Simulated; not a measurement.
**Li3Sb: a listed cell, distorted in several ways**

How do energy, forces, pressure and gap of Li3Sb change under random distortions, distortions that keep the symmetry, other functionals? Each case is one self-consistent run.

Program: an electronic-structure code. Level of theory: DFT PBE, scalar-relativistic, plane waves, PAW. These are calculated values, not measurements.

1 further run of the same task is left out (set aside as unsound or not needed).

## 1. The starting structure

The structure is cubic, space group Fm-3m (No. 225). The conventional cell has a = 6.559 Å, b = 6.559 Å, c = 6.559 Å, α = 90.00°, β = 90.00°, γ = 90.00°. Around Li (site symmetry m-3m) lie 8 Li at 2.84 Å. Around Li (site symmetry -43m) lie 4 Li at 2.84 Å and 4 Sb at 2.84 Å. Around Sb (site symmetry m-3m) lie 8 Li at 2.84 Å.

Coordinates:

```
Li Sb
1.0
     0.00000    3.27950    3.27950
     3.27950    0.00000    3.27950
     3.27950    3.27950    0.00000
Li Sb
3 1
Direct
  0.50000 0.50000 0.50000
  0.25000 0.25000 0.25000
  0.75000 0.75000 0.75000
  0.00000 0.00000 0.00000
```

The structure comes from the Crystallography Open Database.

## 2. A change within the space group

Against the listed cell: strain xx, yy, zz, yz, xz, xy = -1.7, -1.7, -1.7, +0.0, +0.0, +0.0 %.

Contents of input.yaml:

```yaml
crystal:
  lattice:
    - [0.0, 3.22394527, 3.22394527]
    - [3.22394527, 0.0, 3.22394527]
    - [3.22394527, 3.22394527, 0.0]
  atoms:
    - { symbol: Li, position: [0.5, 0.5, 0.5] }
    - { symbol: Li, position: [0.25, 0.25, 0.25] }
    - { symbol: Li, position: [0.75, 0.75, 0.75] }
    - { symbol: Sb, position: [0.0, 0.0, 0.0] }
basis:
  ecutwfc: 420
kpoints:
  mp_grid: { grid: [8, 8, 8] }
hamiltonian:
  xc: pbe
scf:
  occupations: { method: gaussian, width: 0.02 }
output:
  forces: true
  stress: true
  eigenvalues: true
```

Standard output, cut to the lines that bear on the results:

```text
Warning: RAYON_NUM_THREADS=1 ignored (pool sized by the plan → 1); use --threads N
[...]
Pseudopotentials: kind: paw
Pseudopotential: Li, paw, valence charge 3, recommended cutoff 420 eV (normal), Li.paw
Pseudopotential: Sb, paw, valence charge 15, recommended cutoff 420 eV (normal), Sb.paw
Functional definition: PBE
[...]
Crystal: 4 atoms, lattice volume = 67.018 Å³
Basis set: ecut = 420 eV, 1363 PW (Γ), exchange–correlation on 64×64×64 points (8 copies of the dense FFT grid, shifted against one another)
Bands: 16, of which v1, the nominal top of the filled ones, is band 12 counted from 1 (11 counted from 0)
Symmetry: 48 space group operations
Space group: Fm-3m (ITA 225), of the structure as read, at distance tolerance 4.1e-5 Å
k-points: 29 of 512
[...]
SCF iter   1: F=—  HF=-7101.110910 eV  |F-HF|=—  |Δ(HF+E_count)|=         —  Δρ=2.70e-3  dr2=1.11e-2  ethr=1.77e-3  ⟨swp⟩=6.2  Hψ=2393  notcnv=0
[...]
SCF iter   7: F=-7101.105999 eV  HF=-7101.105999 eV  |F-HF|=8.12e-10  |Δ(HF+E_count)|=   7.56e-8  Δρ=7.11e-7  dr2=7.81e-10  ethr=4.17e-10  ⟨swp⟩=5.9  Hψ=1877  notcnv=0
[...]
SCF converged after 7 iterations
Free energy (F): -7101.105999 eV
[...]
E sigma→0 (E₀):  -7101.105999 eV
Fermi energy:    6.347262 eV
[...]
--- Forces (eV/Å), atoms counted from 1 ---
  atom   1  Li     0.00000000     0.00000000    -0.00000000
  atom   2  Li     0.00000000    -0.00000000    -0.00000000
  atom   3  Li     0.00000000    -0.00000000     0.00000000
  atom   4  Sb    -0.00000000     0.00000000     0.00000000
[...]
--- Stress (GPa, compression-positive) ---
        1.674080       0.000000       0.000000
       -0.000000       1.674080      -0.000000
        0.000000       0.000000       1.674080
  P = ⅓ Tr σ = 1.6741 GPa (16.741 kbar)
--- Band table (eV; the first three rows and the last of 29) ---
  k-point 0: bands = ["-40.8862", "-40.0270", "-40.0164", "-21.9373", "-21.9373", "-21.9373", "-21.9243", "-21.9243", "-3.4925", "5.9772", "5.9772", "5.9772", "8.5666", "8.9564", "8.9564", "8.9564"]
[...]
```

Wall time 1.3 s (1 thread of an x86-64 CPU, shared host); peak memory 0.4 GiB.

## 3. Functional and cell changed: r2SCAN

The change: strain xx, yy, zz, yz, xz, xy = +3.4, +3.4, +3.4, +0.0, +0.0, +0.0 %.

Contents of input.yaml:

```yaml
crystal:
  lattice:
    - [0.0, 3.39179008, 3.39179008]
    - [3.39179008, 0.0, 3.39179008]
    - [3.39179008, 3.39179008, 0.0]
  atoms:
    - { symbol: Li, position: [0.5, 0.5, 0.5] }
    - { symbol: Li, position: [0.25, 0.25, 0.25] }
    - { symbol: Li, position: [0.75, 0.75, 0.75] }
    - { symbol: Sb, position: [0.0, 0.0, 0.0] }
basis:
  ecutwfc: 500
kpoints:
  mp_grid: { grid: [8, 8, 8] }
hamiltonian:
  xc: r2scan
scf:
  occupations: { method: gaussian, width: 0.02 }
output:
  forces: true
  stress: true
  eigenvalues: true
  populations: true
```

Standard output, cut to the lines that bear on the results:

```text
Warning: RAYON_NUM_THREADS=1 ignored (pool sized by the plan → 1); use --threads N
[...]
Pseudopotentials: kind: paw
Pseudopotential: Li, paw, valence charge 3, recommended cutoff 500 eV (meta_gga), Li.paw
Pseudopotential: Sb, paw, valence charge 15, recommended cutoff 500 eV (meta_gga), Sb.paw
Functional definition: r2SCAN
[...]
Crystal: 4 atoms, lattice volume = 78.040 Å³
Basis set: ecut = 500 eV, 1989 PW (Γ), exchange–correlation on 144×144×144 points (64 copies of the dense FFT grid, shifted against one another)
Bands: 16, of which v1, the nominal top of the filled ones, is band 12 counted from 1 (11 counted from 0)
Symmetry: 48 space group operations
Space group: Fm-3m (ITA 225), of the structure as read, at distance tolerance 4.3e-5 Å
k-points: 29 of 512
[...]
SCF converged after 6 iterations
Free energy (F): -7117.373967 eV
[...]
E sigma→0 (E₀):  -7117.373967 eV
Fermi energy:    5.077499 eV
[...]
--- Forces (eV/Å), atoms counted from 1 ---
  atom   1  Li     0.00000000    -0.00000000    -0.00000000
  atom   2  Li    -0.00000000     0.00000000    -0.00000000
  atom   3  Li    -0.00000000    -0.00000000    -0.00000000
  atom   4  Sb    -0.00000000     0.00000000    -0.00000000
[...]
--- Stress (GPa, compression-positive) ---
       -2.949640       0.000000      -0.000000
       -0.000000      -2.949640       0.000000
       -0.000000       0.000000      -2.949640
  P = ⅓ Tr σ = -2.9496 GPa (-29.496 kbar)
--- Band table (eV; the first three rows and the last of 29) ---
  k-point 0: bands = ["-44.1455", "-43.1258", "-43.1201", "-23.8461", "-23.8461", "-23.8461", "-23.8363", "-23.8363", "-4.7336", "4.5491", "4.5491", "4.5491", "6.8903", "7.9783", "7.9783", "7.9783"]
[...]
--- Löwdin populations: 4 sites ---
  site symbol       q [e]
     0     Li      2.4089
     1     Li      2.4457
     2     Li      2.4457
     3     Sb     16.4485
  spilling = 0.010468 (of n_electrons = 24.000000)
```

Wall time 3.8 s (1 thread of an x86-64 CPU, shared host); peak memory 0.58 GiB.

Per atom:

| atom | Löwdin electrons |
| --- | --- |
| Li1 | 2.41 |
| Li2 | 2.45 |
| Li3 | 2.45 |
| Sb4 | 16.45 |

The Löwdin counts miss 0.25 of the 24 electrons, which the atomic orbitals do not span, so they are no charges.

## 4. A random distortion, cell strained

What differs from the listed cell: strain xx, yy, zz, yz, xz, xy = +4.9, +3.9, +4.2, +0.0, +0.0, +1.0 %; atoms moved by 0.25 Å root mean square, at most 0.31 Å.

Contents of input.yaml:

```yaml
crystal:
  lattice:
    - [0.033549285, 3.405531185, 3.416353535]
    - [3.440884195, 0.03207351, 3.41782931]
    - [3.47292491, 3.439047675, 3.2795e-05]
  atoms:
    - { symbol: Li, position: [0.4732779387, 0.4538847385, 0.5401936271] }
    - { symbol: Li, position: [0.2579935966, 0.2486080195, 0.2352492758] }
    - { symbol: Li, position: [0.8252340296, 0.7356959902, 0.6980469584] }
    - { symbol: Sb, position: [-0.0565055649, 0.0618112517, 0.0265101387] }
basis:
  ecutwfc: 420
kpoints:
  mp_grid: { grid: [8, 8, 8] }
hamiltonian:
  xc: pbe
scf:
  occupations: { method: gaussian, width: 0.02 }
output:
  forces: true
  stress: true
  eigenvalues: true
```

Standard output, cut to the lines that bear on the results:

```text
Warning: RAYON_NUM_THREADS=1 ignored (pool sized by the plan → 1); use --threads N
[...]
Pseudopotentials: kind: paw
Pseudopotential: Li, paw, valence charge 3, recommended cutoff 420 eV (normal), Li.paw
Pseudopotential: Sb, paw, valence charge 15, recommended cutoff 420 eV (normal), Sb.paw
Functional definition: PBE
[...]
Crystal: 4 atoms, lattice volume = 80.075 Å³
Basis set: ecut = 420 eV, 1523 PW (Γ), exchange–correlation on 72×72×72 points (8 copies of the dense FFT grid, shifted against one another)
Bands: 16, of which v1, the nominal top of the filled ones, is band 12 counted from 1 (11 counted from 0)
Symmetry: 1 space group operations
Space group: P1 (ITA 1), of the structure as read, at distance tolerance 4.3e-5 Å
k-points: 260 of 512 (time reversal used)
[...]
SCF iter   1: F=—  HF=-7100.712873 eV  |F-HF|=—  |Δ(HF+E_count)|=         —  Δρ=1.36e-3  dr2=2.88e-3  ethr=1.77e-3  ⟨swp⟩=6.5  Hψ=21993  notcnv=0
[...]
SCF iter   6: F=-7100.711353 eV  HF=-7100.711353 eV  |F-HF|=7.51e-8  |Δ(HF+E_count)|=   4.44e-7  Δρ=7.28e-6  dr2=7.87e-8  ethr=4.17e-10  ⟨swp⟩=4.0  Hψ=16398  notcnv=0
[...]
SCF converged after 6 iterations
Free energy (F): -7100.711353 eV
[...]
E sigma→0 (E₀):  -7100.711353 eV
Fermi energy:    4.756943 eV
[...]
--- Forces (eV/Å), atoms counted from 1 ---
  atom   1  Li    -0.27026815     0.13618605     0.29153679
  atom   2  Li     0.39271302    -0.08762877    -0.16932324
  atom   3  Li     0.65741460    -0.20586734    -0.32392117
  atom   4  Sb    -0.78004622     0.15738254     0.20167507
[...]
--- Stress (GPa, compression-positive) ---
       -1.966890      -1.876070      -0.652744
       -1.876071      -1.329228       0.345256
       -0.652743       0.345256      -1.610051
  P = ⅓ Tr σ = -1.6354 GPa (-16.354 kbar)
--- Band table (eV; the first three rows and the last of 260) ---
  k-point 0: bands = ["-42.6151", "-41.7896", "-41.7327", "-23.3432", "-23.3401", "-23.3367", "-23.3312", "-23.3262", "-4.4366", "4.1000", "4.2425", "4.5087", "5.9698", "7.2792", "7.5966", "7.9143"]
[...]
```

Run time: 18 s. Hardware: 1 thread of an x86-64 CPU, shared host; peak memory 0.69 GiB.

## 5. Summary of results

```
step                                 case  energy (meV/atom)  pressure (GPa)  largest force (eV/Å)  gap on the mesh (eV)
   2      a change within the space group               +0.0             1.7                  0.00                  0.74
   3  functional and cell changed: r2SCAN                n/a            -2.9                  0.00                  1.06
   4   a random distortion, cell strained              +98.7            -1.6                  0.82                  0.50
```

Energies are counted from step 2, with the smearing taken to zero. Other atoms or functionals have another zero of energy (n/a). 

Among the distorted cells of the listed formula and level the largest force, 0.82 eV/Å, acts on Sb4 in step 4. Among the distorted cells of the listed formula and level the gap runs from 0.50 eV to 0.74 eV. These runs have no spin-orbit coupling; with Sb it would split and shift bands.

The gaps are Kohn-Sham values of a semilocal functional, not quasiparticle or optical gaps. Such gaps usually fall short of the measured ones; spin-orbit coupling, left out here, narrows gaps with Sb, so the two errors partly cancel.
